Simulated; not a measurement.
# KVF3: one candidate structure

Aim: relax KVF3 from this start, structure reported for this formula (Pm-3m, No. 221), and see where it ends.

Program: an electronic-structure code. Level of theory: DFT r2SCAN, scalar-relativistic, plane waves, PAW. These are calculated values, not measurements.

**1. Starting point**

It takes space group Pm-3m (No. 221, cubic). The conventional cell has a = 4.131 Å, b = 4.131 Å, c = 4.131 Å, α = 90.00°, β = 90.00°, γ = 90.00°. K (site symmetry m-3m) has 12 F at 2.92 Å in its first shell of neighbours. Around V (site symmetry m-3m) lie 6 F at 2.07 Å. F (site symmetry 4/mmm) is surrounded by 2 V at 2.07 Å and 4 K at 2.92 Å.

Structure file:

```
CELL_PARAMETERS angstrom
4.13100 0.00000 0.00000
0.00000 4.13100 0.00000
0.00000 0.00000 4.13100
ATOMIC_POSITIONS crystal
K 0.00000 0.00000 0.00000
V 0.50000 0.50000 0.50000
F 0.50000 0.50000 0.00000
F 0.00000 0.50000 0.50000
F 0.50000 0.00000 0.50000
```

**2. Probe: one point at the start**

File input.yaml:

```yaml
crystal:
  lattice:
    - [4.131, 0.0, 0.0]
    - [0.0, 4.131, 0.0]
    - [0.0, 0.0, 4.131]
  atoms:
    - { symbol: K, position: [0.0, 0.0, 0.0] }
    - { symbol: V, position: [0.5, 0.5, 0.5], spin: 2.0 }
    - { symbol: F, position: [0.5, 0.5, 0.0] }
    - { symbol: F, position: [0.0, 0.5, 0.5] }
    - { symbol: F, position: [0.5, 0.0, 0.5] }
basis:
  ecutwfc: 500
kpoints:
  mp_grid: { grid: [4, 4, 4] }
hamiltonian:
  xc: r2scan
scf:
  occupations: { method: gaussian, width: 0.1 }
  lower_state_search: "off"
output:
  forces: true
  stress: true
  eigenvalues: true
  populations: true
magnetization:
  spin_polarized: true
```

Launch:

```bash
$ dft run input.yaml --threads 1 --pin off --max-ram 2560MiB --backend cpu --events-out ev --progress --plain --runs-dir out
```

What it wrote:

```text
[... 54 lines left out ...]
SCF 1 converged in 15 iterations: F = -6895.557790 eV  dr2 = 1.19e-8
this state was not tested for a lower state beside it, because the mixer in use, unlike msr1, does not test its closes by its own steps (another_mixer; see scf.mixing.algorithm and scf.lower_state_search)
SCF converged after 15 iterations
Magnetization: 3.0000 μB (23.0000 up, 20.0000 down)
Absolute magnetization: 3.0360 μB (∫|ρ↑−ρ↓|, with the PAW one-centre terms)
Spin contamination: 0.0032 ħ² per cell (⟨S²⟩ above its minimum at these occupations)
Per-site moments (μB) at R_I (Å): [(0.0024435319278840366, 1.2049364716461717), (2.2542373899274066, 0.85201875), (0.03329499090340496, 0.85201875), (0.0332949909034044, 0.85201875), (0.03329499090340465, 0.85201875)]
Free energy (F): -6895.557790 eV
Harris-Foulkes:  -6895.557790 eV  (|F-HF|=2.09e-8)
Internal energy: -6895.557790 eV  (E = F + TS)
E sigma→0 (E₀):  -6895.557790 eV
Fermi energy:    9.351825 eV
--- Per-component energies (eV) ---
  E_band       = -448.362067
  E_kinetic    = 1215.242582
  E_local      = -3694.684303  (includes V_loc(G=0)·N_el)
  E_nonlocal   = 195.151617
  E_hartree    = 1476.182854
  E_xc         = -498.006390
  E_vxc        = -718.401887  (∫ρ·V_xc dr)
  E_paw        = -2525.099987  (= ΣΔE_a)
  E_vpaw       = -447.180790  (= ΣTr[D̂ρ^β])
  E_aug_tail   = 0.003430  (compensation charges beyond the density's cutoff)
  E_vtau       = 49.142457  (kinetic-family band-sum trace: ∫τ·v_τ [+ j·A + Jᵃ·Aᵃ] dr)
  E_ewald      = -3063.791452
  E_core_change = -0.556141  (= ΣΔE_core)
  E_smearing   = -0.000000  (= −TS)
  E_closure    = -0.000000  (closes the sum)
  Σ components = -6895.557790   (vs F -6895.557790, Δ=0.00e0)
--- Forces (eV/Å), atoms counted from 1 ---
  atom   1  K     -0.00000000     0.00000000    -0.00000000
  atom   2  V      0.00000000    -0.00000000    -0.00000000
  atom   3  F      0.00000000    -0.00000000     0.00000000
  atom   4  F      0.00000000     0.00000000     0.00000000
  atom   5  F     -0.00000000    -0.00000000     0.00000000
  max |Σ_I F_I| component: 6.69e-29 eV/Å
--- Stress (GPa, compression-positive) ---
       -0.214479       0.000000       0.000000
       -0.000000      -0.214479       0.000000
        0.000000       0.000000      -0.214479
  P = ⅓ Tr σ = -0.2145 GPa (-2.145 kbar)
--- Band table (eV; the first three rows and the last of 20) ---
  k-point 0 ↑: bands = ["-58.6939", "-31.6097", "-31.6097", "-31.6097", "-24.2368", "-18.5841", "-18.2160", "-18.2160", "-6.9507", "-6.9507", "-6.9507", "0.5557", "0.5557", "0.5557", "1.7756", "1.7756", "1.7756", "2.0257", "2.0257", "2.0257", "7.4150", "7.4150", "7.4150", "10.1498", "10.6167", "10.6167", "13.2419", "13.2419"]
  k-point 1 ↑: bands = ["-58.6937", "-31.6267", "-31.6093", "-31.6093", "-24.2287", "-18.5296", "-18.2135", "-18.1899", "-6.9569", "-6.9354", "-6.9354", "0.2975", "0.6095", "0.6095", "1.5164", "1.5898", "1.5898", "1.6836", "1.9356", "1.9356", "7.4394", "7.7528", "7.7528", "10.6464", "10.8350", "11.4366", "13.6290", "13.7480"]
  k-point 2 ↑: bands = ["-58.6935", "-31.6437", "-31.6090", "-31.6090", "-24.2206", "-18.4907", "-18.2109", "-18.1470", "-6.9629", "-6.9199", "-6.9199", "-0.0001", "0.6936", "0.6936", "1.1325", "1.3550", "1.3550", "1.5947", "1.8797", "1.8797", "7.4641", "8.0843", "8.0843", "10.6708", "11.3392", "12.7810", "13.9371", "14.0549"]
  k-point 9 ↓: bands = ["-55.5484", "-28.4436", "-28.4436", "-28.4436", "-24.2005", "-18.0356", "-18.0356", "-18.0356", "-7.0772", "-7.0772", "-7.0772", "-0.5149", "0.4655", "0.4655", "0.7981", "0.7981", "0.7981", "2.4386", "2.4386", "2.4386", "12.7911", "12.7911", "12.7911", "13.8729", "13.8729", "13.8729", "13.8894", "13.8894"]
--- Löwdin populations: 5 sites ---
  site symbol       q [e]    m [muB]
     0      K      8.1570     0.0030
     1      V     11.8084     2.9046
     2      F      7.6357     0.0262
     3      F      7.6357     0.0262
     4      F      7.6357     0.0262
  spilling = 0.002969 (of n_electrons = 43.000000)
```

It took 11 s on 1 thread of Arm Neoverse V2, shared host; peak memory 0.48 GiB.

Per atom:

```
atom  moment in the atom's sphere (μB)  Löwdin electrons
  K1                              0.00              8.16
  V2                              2.25             11.81
  F3                              0.03              7.64
  F4                              0.03              7.64
  F5                              0.03              7.64
```

From the probe: pressure -0.2 GPa, largest force 0.00 eV/Å, gap on this mesh 1.61 eV. The gap decides the next run's mesh: 8×8×8 points and a smearing of 0.02 eV.

**3. Relaxing cell and atoms**

File input.yaml:

```yaml
crystal:
  lattice:
    - [4.131, 0.0, 0.0]
    - [0.0, 4.131, 0.0]
    - [0.0, 0.0, 4.131]
  atoms:
    - { symbol: K, position: [0.0, 0.0, 0.0] }
    - { symbol: V, position: [0.5, 0.5, 0.5], spin: 2.48 }
    - { symbol: F, position: [0.5, 0.5, 0.0] }
    - { symbol: F, position: [0.0, 0.5, 0.5] }
    - { symbol: F, position: [0.5, 0.0, 0.5] }
basis:
  ecutwfc: 500
kpoints:
  mp_grid: { grid: [8, 8, 8] }
hamiltonian:
  xc: r2scan
scf:
  occupations: { method: gaussian, width: 0.02 }
output:
  forces: true
  stress: true
  eigenvalues: true
  populations: true
magnetization:
  spin_polarized: true
relax:
  adjacent_minimum: "off"
  f_tol: 0.01
  max_steps: 80
  cell: { stress_tol: 0.05 }
```

Launch:

```bash
$ dft run input.yaml --threads 1 --pin off --max-ram 2560MiB --backend cpu --events-out ev --progress --plain --runs-dir out
```

What it wrote:

```text
Warning: RAYON_NUM_THREADS=1 ignored (pool sized by the plan → 1); use --threads N
Engine: dft, aarch64-unknown-linux-gnu
Pseudopotentials: kind: paw
Pseudopotential: K, paw, valence charge 9, recommended cutoff 500 eV (meta_gga), K.paw
Pseudopotential: V, paw, valence charge 13, recommended cutoff 500 eV (meta_gga), V.paw
Pseudopotential: F, paw, valence charge 7, recommended cutoff 500 eV (meta_gga), F.paw
Functional definition: r2SCAN
  parameter k0 = 0.174
  parameter k1 = 0.065
  parameter a1 = 4.9479
  exchange = r2scan_x(k0 = k0, k1 = k1, a1 = a1)
  correlation = r2scan_c
Crystal: 5 atoms, lattice volume = 70.496 Å³
Basis set: ecut = 500 eV, 1791 PW (Γ), exchange–correlation on 128×128×128 points (64 copies of the dense FFT grid, shifted against one another)
Bands: 28, of which v1, the nominal top of the filled ones, is band 22 counted from 1 (21 counted from 0)
Symmetry: 48 space group operations
Space group: Pm-3m (ITA 221), of the structure as read, at distance tolerance 4.1e-5 Å
Magnetic group: BNS 221.92 (UNI 1594), of the structure as read, at distance tolerance 4.1e-5 Å
k-points: 35 of 512
Non-local potential: K, projectors of the file, l = 0: 3, l = 1: 2, l = 2: 2
Non-local potential: V, projectors of the file, l = 0: 3, l = 1: 2, l = 2: 3, l = 3: 1
Non-local potential: F, projectors of the file, l = 0: 2, l = 1: 2, l = 2: 1
PAW form: soft (Blöchl's): semilocal exchange-correlation on the pseudo side does not see the compensation charge
PAW frozen core: K, regenerated for the run's functional (the file was generated under x = pbe(κ = 0.804, μ = 0.2195149727645171), c = pbe(β = 0.06672455060314922))
PAW frozen core: V, regenerated for the run's functional (the file was generated under x = pbe(κ = 0.804, μ = 0.2195149727645171), c = pbe(β = 0.06672455060314922))
PAW frozen core: F, regenerated for the run's functional (the file was generated under x = pbe(κ = 0.804, μ = 0.2195149727645171), c = pbe(β = 0.06672455060314922))
PAW one-centre angular grid: K, 302 points (default); XC on 160 Gauss nodes
PAW one-centre angular grid: V, 590 points (default); XC on 160 Gauss nodes
PAW one-centre angular grid: F, 302 points (default); XC on 160 Gauss nodes
Initial density: superposition of atomic densities (chi_scale 0.1, normalization cell, long waves kept (reshape's long-wave potential 0.00 eV rms))
Starting moments: Σ|m| = 2.48 μB on 1 of 5 sites
Initial wavefunctions: pseudopotential atomic-orbital guess
Functional: x = r2scan, c = r2scan; τ floored in thin density (d = 2e-4 eV/Å³)
SCF iter   1: F=—  HF=-6898.803057 eV  |F-HF|=—  |Δ(HF+E_count)|=         —  Δρ=1.21e-1 (↑1.21e-1 ↓7.84e-2)  dr2=2.28e1  dr2_τ=1.62e-1  dr2_m=9.18e-1  M=3.000 μB ∫|m|=3.089 μB  β_m=1.00  ethr=3.10e-3  ⟨swp⟩=6.4  Hψ=8267  notcnv=0
Mixer restart at iter 1: flushing history
preconditioner: auto → Resta (q_TF=auto, 2.513 Å⁻¹)  ε∞=4.5  [insulator: Δε(μ)=0.022 eV  Ē_g=13.619 eV  σ=0.020 eV  W_gap=0.50  n_scr=18 (ndim 8)  ℏωp=25.4 eV  f_vac=0.000  D(μ)=1.23/eV (n_scr^D=6)  ε∞_Penn≈4.5]
spin=Collinear: Resta preconditioning applied to the charge; magnetization (m = ρ↑ − ρ↓) channel mixes plain (no charge-response kernel on spin).
SCF iter   2: F=—  HF=-6895.898988 eV  |F-HF|=—  |Δ(HF+E_count)|=    2.90e0  Δρ=4.06e-2 (↑3.50e-2 ↓4.06e-2)  dr2=4.30e0  dr2_τ=6.18e-2  dr2_m=3.41e-2  M=3.000 μB ∫|m|=3.039 μB  β_m=1.00  ethr=3.10e-3  ⟨swp⟩=3.0  Hψ=4650  notcnv=0  defer=127  κ⁻¹=1.0e0(r=1)
SCF iter   3: F=—  HF=-6895.539952 eV  |F-HF|=—  |Δ(HF+E_count)|=   3.59e-1  Δρ=1.89e-2 (↑1.60e-2 ↓1.89e-2)  dr2=8.60e-1  dr2_τ=7.37e-3  dr2_m=6.50e-3  M=3.000 μB ∫|m|=3.030 μB  β_m=1.00  ethr=3.10e-3  ⟨swp⟩=3.0  Hψ=4285  notcnv=0  defer=133  κ⁻¹=3.9e-2(r=2)
SCF iter   4: F=—  HF=-6895.550655 eV  |F-HF|=—  |Δ(HF+E_count)|=   1.07e-2  Δρ=1.02e-2 (↑9.39e-3 ↓1.02e-2)  dr2=2.01e-1  dr2_τ=3.28e-3  dr2_m=3.56e-4  M=3.000 μB ∫|m|=3.035 μB  β_m=1.00  ethr=2.00e-3  ⟨swp⟩=2.8  Hψ=3866  notcnv=0  defer=127  κ⁻¹=6.4e-3(r=3)
SCF iter   5: F=—  HF=-6895.543327 eV  |F-HF|=—  |Δ(HF+E_count)|=         —  Δρ=4.27e-3 (↑3.90e-3 ↓4.27e-3)  dr2=2.89e-2  dr2_τ=8.18e-4  dr2_m=3.37e-4  M=3.000 μB ∫|m|=3.039 μB  β_m=1.00  ethr=4.67e-4  ⟨swp⟩=3.0  Hψ=4033  notcnv=0  defer=127
Mixer restart at iter 5: flushing history
SCF iter   6: F=—  HF=-6895.549659 eV  |F-HF|=—  |Δ(HF+E_count)|=   6.33e-3  Δρ=3.11e-3 (↑2.96e-3 ↓3.11e-3)  dr2=1.75e-2  dr2_τ=4.36e-4  dr2_m=2.26e-5  M=3.000 μB ∫|m|=3.038 μB  β_m=1.00  ethr=6.73e-5  ⟨swp⟩=2.0  Hψ=2288  notcnv=0  defer=127  κ⁻¹=1.0e0(r=1)
SCF iter   7: F=—  HF=-6895.557527 eV  |F-HF|=—  |Δ(HF+E_count)|=   7.87e-3  Δρ=7.20e-4 (↑5.36e-4 ↓7.20e-4)  dr2=8.91e-4  dr2_τ=2.41e-5  dr2_m=4.27e-5  M=3.000 μB ∫|m|=3.037 μB  β_m=1.00  ethr=4.07e-5  ⟨swp⟩=2.3  Hψ=3825  notcnv=0  defer=127  κ⁻¹=9.3e-3(r=2)
SCF iter   8: F=—  HF=-6895.557886 eV  |F-HF|=—  |Δ(HF+E_count)|=   3.59e-4  Δρ=3.89e-4 (↑3.54e-4 ↓3.89e-4)  dr2=1.84e-4  dr2_τ=8.22e-6  dr2_m=8.88e-7  M=3.000 μB ∫|m|=3.037 μB  β_m=1.00  ethr=2.07e-6  ⟨swp⟩=2.1  Hψ=3735  notcnv=0  defer=127  κ⁻¹=2.3e-3(r=3)
SCF iter   9: F=—  HF=-6895.558147 eV  |F-HF|=—  |Δ(HF+E_count)|=   2.61e-4  Δρ=1.59e-4 (↑1.57e-4 ↓1.59e-4)  dr2=2.62e-5  dr2_τ=1.43e-6  dr2_m=4.34e-7  M=3.000 μB ∫|m|=3.037 μB  β_m=1.00  ethr=4.28e-7  ⟨swp⟩=2.0  Hψ=3750  notcnv=0  defer=127  κ⁻¹=5.6e-4(r=4)
SCF iter  10: F=—  HF=-6895.558209 eV  |F-HF|=—  |Δ(HF+E_count)|=   6.22e-5  Δρ=6.97e-5 (↑6.97e-5 ↓6.50e-5)  dr2=5.61e-6  dr2_τ=2.68e-7  dr2_m=4.55e-8  M=3.000 μB ∫|m|=3.037 μB  β_m=1.00  ethr=6.10e-8  ⟨swp⟩=2.1  Hψ=3240  notcnv=0  defer=127  κ⁻¹=1.8e-4(r=5)
SCF iter  11: F=—  HF=-6895.558217 eV  |F-HF|=—  |Δ(HF+E_count)|=   7.86e-6  Δρ=2.49e-5 (↑2.45e-5 ↓2.49e-5)  dr2=1.38e-6  dr2_τ=3.58e-8  dr2_m=5.58e-9  M=3.000 μB ∫|m|=3.037 μB  β_m=1.00  ethr=1.31e-8  ⟨swp⟩=2.0  Hψ=3325  notcnv=0  defer=127  κ⁻¹=1.3e-5(r=6)
SCF iter  12: F=—  HF=-6895.558216 eV  |F-HF|=—  |Δ(HF+E_count)|=   4.79e-7  Δρ=1.14e-5 (↑1.10e-5 ↓1.14e-5)  dr2=3.38e-7  dr2_τ=6.80e-9  dr2_m=4.74e-9  M=3.000 μB ∫|m|=3.037 μB  β_m=1.00  ethr=3.21e-9  ⟨swp⟩=2.5  Hψ=3167  notcnv=0  defer=127  κ⁻¹=5.4e-6(r=7)
SCF iter  13: F=-6895.558217 eV  HF=-6895.558217 eV  |F-HF|=2.06e-8  |Δ(HF+E_count)|=   1.44e-7  Δρ=5.04e-6 (↑5.04e-6 ↓3.73e-6)  dr2=2.93e-8  dr2_τ=1.04e-9  dr2_m=1.07e-9  M=3.000 μB ∫|m|=3.037 μB  ethr=2.33e-10  ⟨swp⟩=8.9  Hψ=9410  notcnv=0
the search or the solves at the SCF's close seem to have found levels that the self-consistency loop had missed (the run counts 2). By its estimate they hold under 1e-12 electrons; where the run keeps them, the occupations were computed again with them
SCF 1 converged in 13 iterations: F = -6895.558217 eV  dr2 = 2.93e-8
relax step   1: F+E_penalty+E_count = -6895.55821663 eV  Δ(F+E_penalty+E_count) = +0.000e0 eV  max|allowed force component| = 2.745e-29 eV/Å  Δτ_max = 0.0000 Å  P = -0.219 GPa  Ω = 70.496 Å³  (13 SCF iters, dr2 threshold 1.00e-7 eV, accepted)
[... 14 lines left out ...]
relax step   2: F+E_penalty+E_count = -6895.55843456 eV  Δ(F+E_penalty+E_count) = -2.179e-4 eV  max|allowed force component| = 1.244e-29 eV/Å  Δτ_max = 0.0000 Å  P = -0.079 GPa  Ω = 70.369 Å³  energy of the carried Pulay correction = +9.974e-5 eV  (6 SCF iters, dr2 threshold 1.20e-7 eV, accepted)
[... 12 lines left out ...]
relax step   3: F+E_penalty+E_count = -6895.55850785 eV  Δ(F+E_penalty+E_count) = -7.329e-5 eV  max|allowed force component| = 1.052e-29 eV/Å  Δτ_max = 0.0000 Å  P = +0.001 GPa  Ω = 70.297 Å³  energy of the carried Pulay correction = +1.558e-4 eV  (7 SCF iters, dr2 threshold 1.56e-8 eV, accepted)
[... 13 lines left out ...]
relax step   4: F+E_penalty+E_count = -6895.55826308 eV  Δ(F+E_penalty+E_count) = +2.448e-4 eV  max|allowed force component| = 7.783e-30 eV/Å  Δτ_max = 0.0000 Å  P = +0.003 GPa  Ω = 70.297 Å³  stress off target by 2.94e-3 GPa  SCF on the basis re-selected at this cell (its energy is not comparable with the rows above)  (8 SCF iters)
basis re-selected at this cell: Δ(F+E_penalty+E_count) = +2.448e-4 eV, ΔP = +0.002 GPa vs the last step (what re-selecting the basis moved, of the pressure what is left beyond the Pulay correction that the steps carried, after the strain that the cell walked since its last selection, with what the two solves' SCF thresholds leave and, on support functions, any second-order correction that the steps lacked; it is no measure of the basis error at this ecutwfc). This SCF's stress stands 2.94e-3 GPa from its target on what of the cell is left free (relax.cell.stress_tol is 5.00e-2 GPa) and its largest allowed force component is 7.78e-30 eV/Å (relax.f_tol is 1.00e-2 eV/Å): within both
SCF converged after 8 iterations
Stability not checked: this state was not tested for a lower state beside it, because the mixer in use, unlike msr1, does not test its closes by its own steps (another_mixer; see scf.mixing.algorithm and scf.lower_state_search)
Magnetization: 3.0000 μB (23.0000 up, 20.0000 down)
Absolute magnetization: 3.0359 μB (∫|ρ↑−ρ↓|, with the PAW one-centre terms)
Spin contamination: 0.0032 ħ² per cell (⟨S²⟩ above its minimum at these occupations)
Per-site moments (μB) at R_I (Å): [(0.0024737340065061867, 1.2038030350707867), (2.252273138977376, 0.8512172893115005), (0.03346488499986982, 0.8512172893115005), (0.03346488499986866, 0.8512172893115005), (0.03346488499987031, 0.8512172893115005)]
Free energy (F): -6895.558263 eV
Harris-Foulkes:  -6895.558263 eV  (|F-HF|=9.09e-13)
Internal energy: -6895.558263 eV  (E = F + TS)
E sigma→0 (E₀):  -6895.558263 eV
Fermi energy:    9.392501 eV
--- Per-component energies (eV) ---
  E_band       = -447.091999
  E_kinetic    = 1215.395559
  E_local      = -3690.314443  (includes V_loc(G=0)·N_el)
  E_nonlocal   = 195.176027
  E_hartree    = 1474.593372
  E_xc         = -498.047645
  E_vxc        = -718.444067  (∫ρ·V_xc dr)
  E_paw        = -2525.132208  (= ΣΔE_a)
  E_vpaw       = -447.223886  (= ΣTr[D̂ρ^β])
  E_aug_tail   = 0.003370  (compensation charges beyond the density's cutoff)
  E_vtau       = 49.128674  (kinetic-family band-sum trace: ∫τ·v_τ [+ j·A + Jᵃ·Aᵃ] dr)
  E_ewald      = -3066.676154
  E_core_change = -0.556141  (= ΣΔE_core)
  E_smearing   = -0.000000  (= −TS)
  E_closure    = -0.000000  (closes the sum)
  Σ components = -6895.558263   (vs F -6895.558263, Δ=0.00e0)
--- Forces (eV/Å), atoms counted from 1 ---
  atom   1  K     -0.00000000     0.00000000    -0.00000000
  atom   2  V      0.00000000    -0.00000000    -0.00000000
  atom   3  F      0.00000000     0.00000000    -0.00000000
  atom   4  F      0.00000000     0.00000000     0.00000000
  atom   5  F     -0.00000000    -0.00000000     0.00000000
  max |Σ_I F_I| component: 7.36e-30 eV/Å
--- Stress (GPa, compression-positive) ---
        0.002942      -0.000000      -0.000000
       -0.000000       0.002942      -0.000000
       -0.000000      -0.000000       0.002942
  P = ⅓ Tr σ = 0.0029 GPa (0.029 kbar)
--- Band table (eV; the first three rows and the last of 70) ---
  k-point 0 ↑: bands = ["-58.6507", "-31.5676", "-31.5676", "-31.5676", "-24.2033", "-18.5639", "-18.1941", "-18.1941", "-6.9176", "-6.9176", "-6.9176", "0.5786", "0.5786", "0.5786", "1.7990", "1.7990", "1.7990", "2.0516", "2.0516", "2.0516", "7.4539", "7.4539", "7.4539", "10.1953", "10.6627", "10.6627", "13.2734", "13.2734"]
[... 3 lines left out ...]
--- Relaxed structure (3 steps of the walk, 3 accepted, 1 SCFs on fresh bases) ---
  F+E_penalty+E_count = -6895.55826308 eV   max|allowed force component| = 7.783e-30 eV/Å   (the final SCF, on the basis selected at the relaxed cell)
  cell:  # Å, volume = 70.2974 Å³
    - [4.127114129995154, -6.66050772433919e-34, -1.2438297557500897e-34]
    - [-6.82100188637146e-34, 4.127114129995154, -8.024708101613482e-36]
    - [-1.4845709987984942e-34, 4.012354050806741e-36, 4.127114129995154]
  atoms:
    - { symbol: K, position: [-2.4160568144383078e-36, 1.0441250555097341e-36, 1.001631594909915e-37] }
    - { symbol: V, position: [0.5, 0.5, 0.5] }
    - { symbol: F, position: [0.5, 0.5, -3.642296706514581e-38] }
    - { symbol: F, position: [3.763706594939467e-37, 0.5, 0.5] }
    - { symbol: F, position: [0.5, -1.6997384621897856e-37, 0.5] }
--- Löwdin populations: 5 sites ---
  site symbol       q [e]    m [muB]
     0      K      8.1577     0.0032
     1      V     11.8101     2.9040
     2      F      7.6349     0.0264
     3      F      7.6349     0.0264
     4      F      7.6349     0.0264
  spilling = 0.002962 (of n_electrons = 43.000000)
```

Wall time 67 s (1 thread of Arm Neoverse V2, shared host); peak memory 0.6 GiB.

Relaxation path:

```csv
step,E - E(step 1) (eV/cell),largest force component (eV/Å),pressure (GPa),volume (Å³)
1,0.0000,0.0000,-0.22,70.50
2,-0.0002,0.0000,-0.08,70.37
3,-0.0003,0.0000,0.00,70.30
4,0.0000,0.0000,0.00,70.30
```

Step 1 is the start. Step 4 repeats the geometry before it on a plane-wave basis chosen anew for that cell, so its energy need not be comparable with the rows above.

|  | before | after | change |
| --- | --- | --- | --- |
| a (Å) | 4.131 | 4.127 | -0.1 % |
| b (Å) | 4.131 | 4.127 | -0.1 % |
| c (Å) | 4.131 | 4.127 | -0.1 % |
| volume (Å³/atom) | 14.10 | 14.06 | -0.3 % |
| shortest distance (Å) | 2.066 | 2.064 | -0.1 % |
| space group (0.01 Å) | Pm-3m | Pm-3m | same |

Forces and stress were held to the start's 48 operations: a distortion of lower symmetry was not tested.

Site by site:

```
atom  moment in the atom's sphere (μB)  Löwdin electrons
  K1                              0.00              8.16
  V2                              2.25             11.81
  F3                              0.03              7.63
  F4                              0.03              7.63
  F5                              0.03              7.63
```

(Continued in part 2 of 2.)
